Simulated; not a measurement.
# La2Ir: further runs on a relaxed guess, part 3 of 3

This session takes a relaxed cell of La2Ir and sets out to compute bands, density of states and charges, tighten the relaxation and compute its phonons.

DFT PBE, scalar-relativistic, plane waves, PAW.

**6. Phonons on a q mesh**

input.yaml

```yaml
crystal:
  lattice:
    - [4.2604404779, 0.0, 0.0]
    - [-2.130220239, 3.6896496852, 0.0]
    - [0.0, 0.0, 6.7010116165]
  atoms:
    - { symbol: La, position: [0.3333333333, 0.6666666667, 0.2236600911] }
    - { symbol: La, position: [0.6666666667, 0.3333333333, 0.7763399089] }
    - { symbol: Ir, position: [0.0, 0.0, 0.0] }
basis:
  ecutwfc: 420
kpoints:
  mp_grid: { grid: [12, 12, 8] }
hamiltonian:
  xc: pbe
scf:
  occupations: { method: fermi_dirac, width: 0.15 }
output:
  eigenvalues: true
phonons:
  method: dfpt
  eigenvectors: true
  qmesh: [2, 2, 1]
  temperatures: { t_max: 1000, t_step: 100 }
  qpath:
    path:
      - [[0.0, 0.0, 0.0], [0.5, 0.0, 0.0], [0.33333333, 0.33333333, 0.0], [0.0, 0.0, 0.0], [0.0, 0.0, 0.5], [0.5, 0.0, 0.5], [0.33333333, 0.33333333, 0.5], [0.0, 0.0, 0.5]]
      - [[0.5, 0.0, 0.5], [0.5, 0.0, 0.0]]
      - [[0.33333333, 0.33333333, 0.5], [0.33333333, 0.33333333, 0.0]]
    npoints: 8
```

Launch:

```
> dft run input.yaml --threads 1 --pin off --max-ram 2048MiB --backend cpu --events-out ev --progress --plain --runs-dir out
```

What it wrote:

```text
Warning: RAYON_NUM_THREADS=1 ignored (pool sized by the plan → 1); use --threads N
band count auto-derived: 26 (N_el = 39.0; filled up to band 20; 24 by the electrons, moments and atoms)
Engine: dft, aarch64-unknown-linux-gnu
Pseudopotentials: kind: paw
Pseudopotential: La, paw, valence charge 11, recommended cutoff 420 eV (normal), La.paw
Pseudopotential: Ir, paw, valence charge 17, recommended cutoff 420 eV (normal), Ir.paw
Functional definition: PBE
  parameter kappa = 0.804
  parameter beta = 0.06672455060314922
  exchange = pbe_x(kappa = kappa, mu = beta*pi^2/3)
  correlation = pbe_c(beta = beta)
Crystal: 3 atoms, lattice volume = 105.337 Å³
Basis set: ecut = 420 eV, 2045 PW (Γ), exchange–correlation on 60×60×90 points (8 copies of the dense FFT grid, shifted against one another)
Bands: 26, of which v1, the nominal top of the filled ones, is band 20 counted from 1 (19 counted from 0)
Symmetry: 12 space group operations
k-points: 131 of 1152
Non-local potential: La, projectors of the file, l = 0: 3, l = 1: 2, l = 2: 2, l = 3: 3
Non-local potential: Ir, projectors of the file, l = 0: 3, l = 1: 2, l = 2: 2, l = 3: 1
PAW form: soft (Blöchl's): semilocal exchange-correlation on the pseudo side does not see the compensation charge
PAW one-centre angular grid: La, 590 points (default); XC on 64 Gauss nodes
PAW one-centre angular grid: Ir, 590 points (default); XC on 64 Gauss nodes
Initial density: superposition of atomic densities (neutral atoms: chi_scale 0, normalization atom), corrected by the library's trained network
Initial wavefunctions: pseudopotential atomic-orbital guess
Functional: x = pbe(κ = 0.804, μ = 0.2195149727645171), c = pbe(β = 0.06672455060314922)
SCF iter   1: F=—  HF=-24437.389758 eV  |F-HF|=—  |Δ(HF+E_count)|=         —  Δρ=6.43e-3  dr2=9.80e-2  ethr=1.77e-3  ⟨swp⟩=6.4  Hψ=14472  notcnv=0
preconditioner: auto → Kerker (q_TF=auto, 2.312 Å⁻¹)  [metal: Δε(μ)=0.021 eV  Ē_g=9.872 eV  σ=0.150 eV  W_gap=0.03  n_scr=22 (ndim 8)  ℏωp=18.8 eV  f_vac=0.000  D(μ)=2.56/eV (n_scr^D=22)]
SCF iter   2: F=—  HF=-24437.378842 eV  |F-HF|=—  |Δ(HF+E_count)|=   1.09e-2  Δρ=2.59e-3  dr2=1.16e-2  ethr=2.51e-4  ⟨swp⟩=2.9  Hψ=7266  notcnv=0
SCF iter   3: F=—  HF=-24437.377871 eV  |F-HF|=—  |Δ(HF+E_count)|=   9.71e-4  Δρ=1.34e-3  dr2=4.01e-3  ethr=2.96e-5  ⟨swp⟩=2.0  Hψ=4601  notcnv=0
SCF iter   4: F=—  HF=-24437.377428 eV  |F-HF|=—  |Δ(HF+E_count)|=   4.43e-4  Δρ=3.22e-4  dr2=3.21e-4  ethr=1.03e-5  ⟨swp⟩=2.5  Hψ=4982  notcnv=0
SCF iter   5: F=—  HF=-24437.377416 eV  |F-HF|=—  |Δ(HF+E_count)|=   1.28e-5  Δρ=8.02e-5  dr2=1.76e-5  ethr=8.23e-7  ⟨swp⟩=2.3  Hψ=5400  notcnv=0
SCF iter   6: F=—  HF=-24437.377418 eV  |F-HF|=—  |Δ(HF+E_count)|=   2.34e-6  Δρ=2.54e-5  dr2=1.46e-6  ethr=4.52e-8  ⟨swp⟩=2.7  Hψ=6096  notcnv=0
SCF iter   7: F=—  HF=-24437.377417 eV  |F-HF|=—  |Δ(HF+E_count)|=   8.55e-7  Δρ=6.86e-6  dr2=6.59e-8  ethr=3.74e-9  ⟨swp⟩=2.2  Hψ=5473  notcnv=0
SCF iter   8: F=—  HF=-24437.377417 eV  |F-HF|=—  |Δ(HF+E_count)|=   1.87e-8  Δρ=2.37e-6  dr2=1.33e-8  ethr=1.69e-10  ⟨swp⟩=2.4  Hψ=6349  notcnv=0
SCF iter   9: F=—  HF=-24437.377417 eV  |F-HF|=—  |Δ(HF+E_count)|=   2.42e-9  Δρ=6.95e-7  dr2=1.09e-9  ethr=3.40e-11  ⟨swp⟩=2.2  Hψ=4217  notcnv=0
SCF iter  10: F=—  HF=-24437.377417 eV  |F-HF|=—  |Δ(HF+E_count)|=  8.00e-11  Δρ=1.72e-7  dr2=4.94e-11  ethr=2.79e-12  ⟨swp⟩=2.7  Hψ=6309  notcnv=0
SCF iter  11: F=—  HF=-24437.377417 eV  |F-HF|=—  |Δ(HF+E_count)|=  2.87e-10  Δρ=7.55e-8  dr2=1.02e-11  ethr=1.00e-12  ⟨swp⟩=8.0  Hψ=20299  notcnv=0
SCF iter  12: F=-24437.377417 eV  HF=-24437.377417 eV  |F-HF|=7.28e-12  |Δ(HF+E_count)|=  1.09e-11  Δρ=3.99e-8  dr2=3.95e-12  ethr=1.00e-12  ⟨swp⟩=5.0  Hψ=14782  notcnv=0
SCF 1 converged in 12 iterations: F = -24437.377417 eV  dr2 = 3.95e-12
phonons: the bands overlap, so this run is a metal and interpolates without the dipole-dipole term. If the crystal is really an insulator or semiconductor, its LO-TO splitting is missing
NSCF: frozen V_eff on 131 k-points
WARN: eigensolver did not converge (k=17): 1 band(s) unlocked after 2 eigensolves, warm-restarted (20 sweeps on the last) at ethr=1.56e-12 eV (storage-precision floor; scheduled 1.00e-12 eV) (lowest unlocked band 25, counted from 0; max residual 1.27e-5 eV among the unlocked bands, 1.27e-5 eV over every band; other slots of this pass that fall short are told together in one closing line; warning suppressed until the next SCF loop or pass starts)
WARN: eigensolver did not converge in 23 slots of this pass, the one above among them; of largest residual over every band (k=46): 1 band(s) unlocked (lowest unlocked band 25, counted from 0; max residual 1.68e-3 eV among the unlocked bands, 1.68e-3 eV over every band); of lowest unlocked band (k=17): band 25
NSCF: frozen V_eff on 320 k-points
DFPT response loops at q = (0, 0, 0) (fractional): preconditioner auto → Kerker (q_TF=auto, 2.312 Å⁻¹) (partly filled bands, converged f_vac=0.000); β = 1.00, the filter's whole step (`scf.mixing.beta` (0.50) is not read by the response loops under this deck's `scf.mixing.preconditioner`; to damp them name `kerker` or `kerker_dos`, under which they read `scf.mixing.beta`, and type it under 1.00, their step now; both keys bind the ground state too); Broyden in place of MSR1
the response loops of the zone centre start from zero, take more passes and end by a threshold: the memory limit or budget leaves too little room for the subspace of the ground state's own states beside the solves, or none could be made (phonons.method)
```

Run time: 12 min. Hardware: 1 thread of Arm Neoverse V1, shared host.

The run hit its time limit, so its numbers aren't used.

**7. Phonons at the zone centre**

input.yaml: that of step 6 with these lines changed.

```diff
@@ -22,9 +22 @@
   eigenvectors: true
-  qmesh: [2, 2, 1]
-  temperatures: { t_max: 1000, t_step: 100 }
-  qpath:
-    path:
-      - [[0.0, 0.0, 0.0], [0.5, 0.0, 0.0], [0.33333333, 0.33333333, 0.0], [0.0, 0.0, 0.0], [0.0, 0.0, 0.5], [0.5, 0.0, 0.5], [0.33333333, 0.33333333, 0.5], [0.0, 0.0, 0.5]]
-      - [[0.5, 0.0, 0.5], [0.5, 0.0, 0.0]]
-      - [[0.33333333, 0.33333333, 0.5], [0.33333333, 0.33333333, 0.0]]
-    npoints: 8
```

Launch:

```
> dft run input.yaml --threads 1 --pin off --max-ram 2048MiB --backend cpu --events-out ev --progress --plain --runs-dir out
```

What it wrote:

```text
Warning: RAYON_NUM_THREADS=1 ignored (pool sized by the plan → 1); use --threads N
band count auto-derived: 26 (N_el = 39.0; filled up to band 20; 24 by the electrons, moments and atoms)
[... 9 set-up lines as earlier in the session ...]
Crystal: 3 atoms, lattice volume = 105.337 Å³
Basis set: ecut = 420 eV, 2045 PW (Γ), exchange–correlation on 60×60×90 points (8 copies of the dense FFT grid, shifted against one another)
Bands: 26, of which v1, the nominal top of the filled ones, is band 20 counted from 1 (19 counted from 0)
[... 1 set-up line as earlier in the session ...]
k-points: 320 of 1152 (irreducible under 2 space group operations, time reversal used)
[... 8 set-up lines as earlier in the session ...]
SCF iter   1: F=—  HF=-24437.389851 eV  |F-HF|=—  |Δ(HF+E_count)|=         —  Δρ=6.44e-3  dr2=9.82e-2  ethr=1.77e-3  ⟨swp⟩=6.5  Hψ=35830  notcnv=0
preconditioner: auto → Kerker (q_TF=auto, 2.312 Å⁻¹)  [metal: Δε(μ)=0.020 eV  Ē_g=9.872 eV  σ=0.150 eV  W_gap=0.03  n_scr=22 (ndim 8)  ℏωp=18.8 eV  f_vac=0.000  D(μ)=2.56/eV (n_scr^D=22)]
SCF iter   2: F=—  HF=-24437.378840 eV  |F-HF|=—  |Δ(HF+E_count)|=   1.10e-2  Δρ=2.59e-3  dr2=1.16e-2  ethr=2.52e-4  ⟨swp⟩=2.9  Hψ=17830  notcnv=0
SCF iter   3: F=—  HF=-24437.377870 eV  |F-HF|=—  |Δ(HF+E_count)|=   9.70e-4  Δρ=1.34e-3  dr2=4.02e-3  ethr=2.98e-5  ⟨swp⟩=2.0  Hψ=11038  notcnv=0
SCF iter   4: F=—  HF=-24437.377427 eV  |F-HF|=—  |Δ(HF+E_count)|=   4.43e-4  Δρ=3.22e-4  dr2=3.19e-4  ethr=1.03e-5  ⟨swp⟩=2.6  Hψ=12356  notcnv=0
SCF iter   5: F=—  HF=-24437.377414 eV  |F-HF|=—  |Δ(HF+E_count)|=   1.28e-5  Δρ=7.97e-5  dr2=1.72e-5  ethr=8.19e-7  ⟨swp⟩=2.3  Hψ=13433  notcnv=0
SCF iter   6: F=—  HF=-24437.377418 eV  |F-HF|=—  |Δ(HF+E_count)|=   3.56e-6  Δρ=2.53e-5  dr2=1.45e-6  ethr=4.41e-8  ⟨swp⟩=2.8  Hψ=14851  notcnv=0
SCF iter   7: F=—  HF=-24437.377417 eV  |F-HF|=—  |Δ(HF+E_count)|=   6.69e-7  Δρ=6.84e-6  dr2=6.54e-8  ethr=3.73e-9  ⟨swp⟩=2.2  Hψ=13695  notcnv=0
SCF iter   8: F=—  HF=-24437.377417 eV  |F-HF|=—  |Δ(HF+E_count)|=   1.87e-8  Δρ=2.37e-6  dr2=1.33e-8  ethr=1.68e-10  ⟨swp⟩=2.5  Hψ=15503  notcnv=0
SCF iter   9: F=—  HF=-24437.377417 eV  |F-HF|=—  |Δ(HF+E_count)|=   2.45e-9  Δρ=6.99e-7  dr2=1.12e-9  ethr=3.40e-11  ⟨swp⟩=2.3  Hψ=10399  notcnv=0
SCF iter  10: F=—  HF=-24437.377417 eV  |F-HF|=—  |Δ(HF+E_count)|=  7.28e-11  Δρ=1.75e-7  dr2=5.23e-11  ethr=2.86e-12  ⟨swp⟩=2.7  Hψ=15473  notcnv=0
SCF iter  11: F=—  HF=-24437.377417 eV  |F-HF|=—  |Δ(HF+E_count)|=  3.06e-10  Δρ=1.02e-7  dr2=2.01e-11  ethr=1.00e-12  ⟨swp⟩=8.2  Hψ=50943  notcnv=0
SCF iter  12: F=-24437.377417 eV  HF=-24437.377417 eV  |F-HF|=1.09e-11  |Δ(HF+E_count)|=  1.09e-11  Δρ=3.40e-8  dr2=2.86e-12  ethr=1.00e-12  ⟨swp⟩=5.2  Hψ=36362  notcnv=0
SCF 1 converged in 12 iterations: F = -24437.377417 eV  dr2 = 2.86e-12
DFPT response loops at Γ: preconditioner auto → Kerker (q_TF=auto, 2.312 Å⁻¹) (partly filled bands, converged f_vac=0.000); β = 1.00, the filter's whole step (`scf.mixing.beta` (0.50) is not read by the response loops under this deck's `scf.mixing.preconditioner`; to damp them name `kerker` or `kerker_dos`, under which they read `scf.mixing.beta`, and type it under 1.00, their step now; both keys bind the ground state too); Broyden in place of MSR1
the response loops of the zone centre start from zero, take more passes and end by a threshold: the memory limit or budget leaves too little room for the subspace of the ground state's own states beside the solves, or none could be made (phonons.method)
```

Run time: 4 min. Hardware: 1 thread of Arm Neoverse V1, shared host.

It was stopped at the time limit.

**8. Summary of results**

This closing draws on all 3 parts.

```
                 quantity                 value
                      gap          none (metal)
states at the Fermi level  2.36 per eV per cell
            Bader charges  La +0.97, Ir -1.95 e
```

**Reading.** It comes out metallic. Of the projected weight within 0.25 eV of the Fermi level, the largest part is La 5d (68 %) and La 6s (17 %). Charge transfer between the atoms is strong (Bader charges up to 1.9 e). These runs have no spin-orbit coupling; with Ir, La it would split and shift bands.
